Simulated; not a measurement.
This script for a short molecular-dynamics run of CsK3, space group Fm-3m with the Python package of the program (0.2.0) holds a mistake.

The script, `md_csk3.py`:
```python
'''Born-Oppenheimer dynamics of CsK3.'''

import dft as az
from ase import Atoms
from ase.neighborlist import neighbor_list
import matplotlib.pyplot as plt
import numpy as np

lattice = az.Lattice.of(
    [0.0, 5.54686, 5.54686],
    [5.54686, 0.0, 5.54686],
    [5.54686, 5.54686, 0.0],
)
sites = [
    ('K', [0.25, 0.25, 0.25]),
    ('K', [0.75, 0.75, 0.75]),
    ('K', [0.5, 0.5, 0.5]),
    ('Cs', [0.0, 0.0, 0.0]),
]
structure = az.Crystal(lattice=lattice)
for symbol, position in sites:
    structure = structure.atom(symbol, position)

# a small cell and a short run: a test of the set-up, no statistics
calculation = (
    structure.supercell(2, 1, 1).calculation()
    .pseudopotentials('paw')
    .basis(550)  # cutoff of the orbital basis
    .kpoints(2, 2, 2)
    .functional('r2SCAN')
    .occupations('fermi_dirac', width=100 * az.meV)
    .md(az.Ensemble.NVE, timestep=0.002, steps=15, temperature=800, initial_velocities='maxwell_boltzmann', seed=293)
)
steps = []


def collect(event):
    if event['event'] == 'md_step':
        steps.append(event['data'])


outcome = calculation.session().plan().execute(on_event=collect)
rep = outcome.report

for s in steps[::1]:
    print('%3d %7.1f fs  total %.4f eV  T %6.1f K' % (s['step'], s['time_fs'], s['lagrangian_ev'] + s['e_kin_ev'], s['temperature_k']))

temperature = np.array([s['temperature_k'] for s in steps])
print(f'mean temperature of the second half {temperature[len(steps) // 2 :].mean():.1f} K')

with open('trajectory.xyz', 'w') as handle:
    for s in steps[::5]:
        handle.write(f'{len(s["positions_ang"])}\nt = {s["time_fs"]} fs\n')
        for site, xyz in zip(outcome.lattice.sites, s['positions_ang']):
            handle.write('{} {:.4f} {:.4f} {:.4f}\n'.format(site.symbol, *xyz))

symbols = [site.symbol for site in outcome.lattice.sites]
pairs = np.concatenate([neighbor_list('d', Atoms(symbols, positions=s['positions_ang'], cell=outcome.lattice.cell_ang, pbc=True), 4.5) for s in steps[len(steps) // 2 :]])
counts, edges = np.histogram(pairs, bins=np.arange(0.5, 4.51, 0.25))
for low, count in zip(edges, counts / (len(symbols) * len(steps[len(steps) // 2 :]))):
    print(f'{low:4.2f}-{low + 0.25:4.2f} A  {count:6.2f} neighbours an atom')

time = [s['time_fs'] for s in steps]
fig, ax = plt.subplots(figsize=(5, 3))
ax.plot(time, [s['lagrangian_ev'] - steps[0]['lagrangian_ev'] for s in steps], label='potential')
ax.plot(time, [s['e_kin_ev'] for s in steps], label='kinetic')
ax.set(xlabel='time (fs)', ylabel='energy (eV)')
ax.legend()
fig.tight_layout()
fig.savefig('md.png', dpi=100)
```

```console
$ python md_csk3.py
DeckWarning: md: disabling space-group detection — thermal motion breaks the input geometry's symmetry, so no spatial operation reduces the k-mesh or symmetrises the density; time reversal is kept, so that k and −k are solved as one point where they differ [...]
  0     0.0 fs  total -20626.3659 eV  T  800.0 K
  1     0.0 fs  total -20626.3659 eV  T  800.0 K
  2     0.0 fs  total -20626.3659 eV  T  800.0 K
  3     0.0 fs  total -20626.3659 eV  T  800.0 K
  4     0.0 fs  total -20626.3659 eV  T  800.0 K
  5     0.0 fs  total -20626.3659 eV  T  800.0 K
  6     0.0 fs  total -20626.3659 eV  T  800.0 K
  7     0.0 fs  total -20626.3659 eV  T  800.0 K
  8     0.0 fs  total -20626.3659 eV  T  800.0 K
  9     0.0 fs  total -20626.3659 eV  T  800.0 K
 10     0.0 fs  total -20626.3659 eV  T  800.0 K
 11     0.0 fs  total -20626.3659 eV  T  800.0 K
 12     0.0 fs  total -20626.3659 eV  T  800.0 K
 13     0.0 fs  total -20626.3659 eV  T  800.0 K
 14     0.0 fs  total -20626.3659 eV  T  800.0 K
 15     0.0 fs  total -20626.3659 eV  T  800.0 K
mean temperature of the second half 800.0 K
0.50-0.75 A    0.00 neighbours an atom
0.75-1.00 A    0.00 neighbours an atom
1.00-1.25 A    0.00 neighbours an atom
1.25-1.50 A    0.00 neighbours an atom
1.50-1.75 A    0.00 neighbours an atom
1.75-2.00 A    0.00 neighbours an atom
2.00-2.25 A    0.00 neighbours an atom
2.25-2.50 A    0.00 neighbours an atom
2.50-2.75 A    0.00 neighbours an atom
2.75-3.00 A    0.00 neighbours an atom
3.00-3.25 A    0.00 neighbours an atom
3.25-3.50 A    0.00 neighbours an atom
3.50-3.75 A    0.00 neighbours an atom
3.75-4.00 A    0.00 neighbours an atom
4.00-4.25 A    0.00 neighbours an atom
4.25-4.50 A    0.00 neighbours an atom
```
(Warnings from the package without file and line, shortened.)

The script ran to its end, but the result can't be trusted. Why?

The fault: picoseconds as femtoseconds. The correction:

```diff
--- before
+++ after
@@ -31,3 +31,3 @@
     .occupations('fermi_dirac', width=100 * az.meV)
-    .md(az.Ensemble.NVE, timestep=0.002, steps=15, temperature=800, initial_velocities='maxwell_boltzmann', seed=293)
+    .md(az.Ensemble.NVE, timestep=2.0, steps=15, temperature=800, initial_velocities='maxwell_boltzmann', seed=293)
 )
```

The mended script runs so:

```console
$ python md_csk3.py
DeckWarning: md: disabling space-group detection — thermal motion breaks the input geometry's symmetry, so no spatial operation reduces the k-mesh or symmetrises the density; time reversal is kept, so that k and −k are solved as one point where they differ [...]
  0     0.0 fs  total -20626.3659 eV  T  800.0 K
  1     2.0 fs  total -20626.3659 eV  T  799.6 K
  2     4.0 fs  total -20626.3659 eV  T  798.6 K
  3     6.0 fs  total -20626.3659 eV  T  797.0 K
  4     8.0 fs  total -20626.3659 eV  T  794.9 K
  5    10.0 fs  total -20626.3659 eV  T  792.2 K
  6    12.0 fs  total -20626.3659 eV  T  788.9 K
  7    14.0 fs  total -20626.3659 eV  T  785.2 K
  8    16.0 fs  total -20626.3659 eV  T  780.8 K
  9    18.0 fs  total -20626.3659 eV  T  776.0 K
 10    20.0 fs  total -20626.3659 eV  T  770.6 K
 11    22.0 fs  total -20626.3659 eV  T  764.7 K
 12    24.0 fs  total -20626.3659 eV  T  758.3 K
 13    26.0 fs  total -20626.3659 eV  T  751.4 K
 14    28.0 fs  total -20626.3659 eV  T  744.0 K
 15    30.0 fs  total -20626.3659 eV  T  736.1 K
mean temperature of the second half 760.2 K
0.50-0.75 A    0.00 neighbours an atom
0.75-1.00 A    0.00 neighbours an atom
1.00-1.25 A    0.00 neighbours an atom
1.25-1.50 A    0.00 neighbours an atom
1.50-1.75 A    0.00 neighbours an atom
1.75-2.00 A    0.00 neighbours an atom
2.00-2.25 A    0.00 neighbours an atom
2.25-2.50 A    0.00 neighbours an atom
2.50-2.75 A    0.00 neighbours an atom
2.75-3.00 A    0.00 neighbours an atom
3.00-3.25 A    0.00 neighbours an atom
3.25-3.50 A    0.00 neighbours an atom
3.50-3.75 A    0.00 neighbours an atom
3.75-4.00 A    0.00 neighbours an atom
4.00-4.25 A    0.00 neighbours an atom
4.25-4.50 A    0.00 neighbours an atom
```
(Warnings from the package without file and line, shortened.)

File `trajectory.xyz` afterwards:
```text
8
t = 0.0 fs
K 2.7734 2.7734 2.7734
K 8.3203 8.3203 8.3203
K 5.5469 5.5469 5.5469
Cs 0.0000 0.0000 0.0000
K 2.7734 8.3203 8.3203
K 8.3203 13.8671 13.8671
K 5.5469 11.0937 11.0937
Cs 0.0000 5.5469 5.5469
8
t = 10.0 fs
K 2.7054 2.7557 2.7397
K 8.3210 8.3727 8.3762
K 5.5478 5.4990 5.5515
Cs 0.0251 -0.0272 0.0155
K 2.8257 8.2926 8.2694
K 8.3052 13.9448 13.8846
K 5.5472 11.0803 11.0962
Cs -0.0166 5.5672 5.5326
8
t = 20.0 fs
K 2.6380 2.7381 2.7066
K 8.3217 8.4245 8.4315
K 5.5487 5.4515 5.5560
Cs 0.0500 -0.0543 0.0308
K 2.8775 8.2651 8.2189
K 8.2903 14.0215 13.9019
K 5.5475 11.0674 11.0988
Cs -0.0331 5.5875 5.5185
8
t = 30.0 fs
K 2.5718 2.7206 2.6746
K 8.3223 8.4749 8.4854
K 5.5492 5.4050 5.5602
Cs 0.0747 -0.0813 0.0457
K 2.9284 8.2382 8.1690
K 8.2760 14.0965 13.9191
K 5.5478 11.0554 11.1013
Cs -0.0495 5.6079 5.5047
```

What to keep in mind:
- Total energies depend on the potentials; only differences at equal settings carry meaning. A total without «per atom» is that of the cell as typed.
- For a metal this k-point mesh is coarse: on a finer one energies can move by several to tens of meV an atom and pressures by half a GPa or more, differences at one mesh by less.
- This cell is a computed structure, which may not be the phase found in nature.
- A small cell, a coarse mesh and a very short run: it shows the set-up and gives no equilibrium averages.
- Timing: 15 min on 1 thread of AMD EPYC 9R45 (Zen 5), on a shared host, peak memory 2.5 GiB.

(Lines on the test bed's own set-up are left out of the output.)
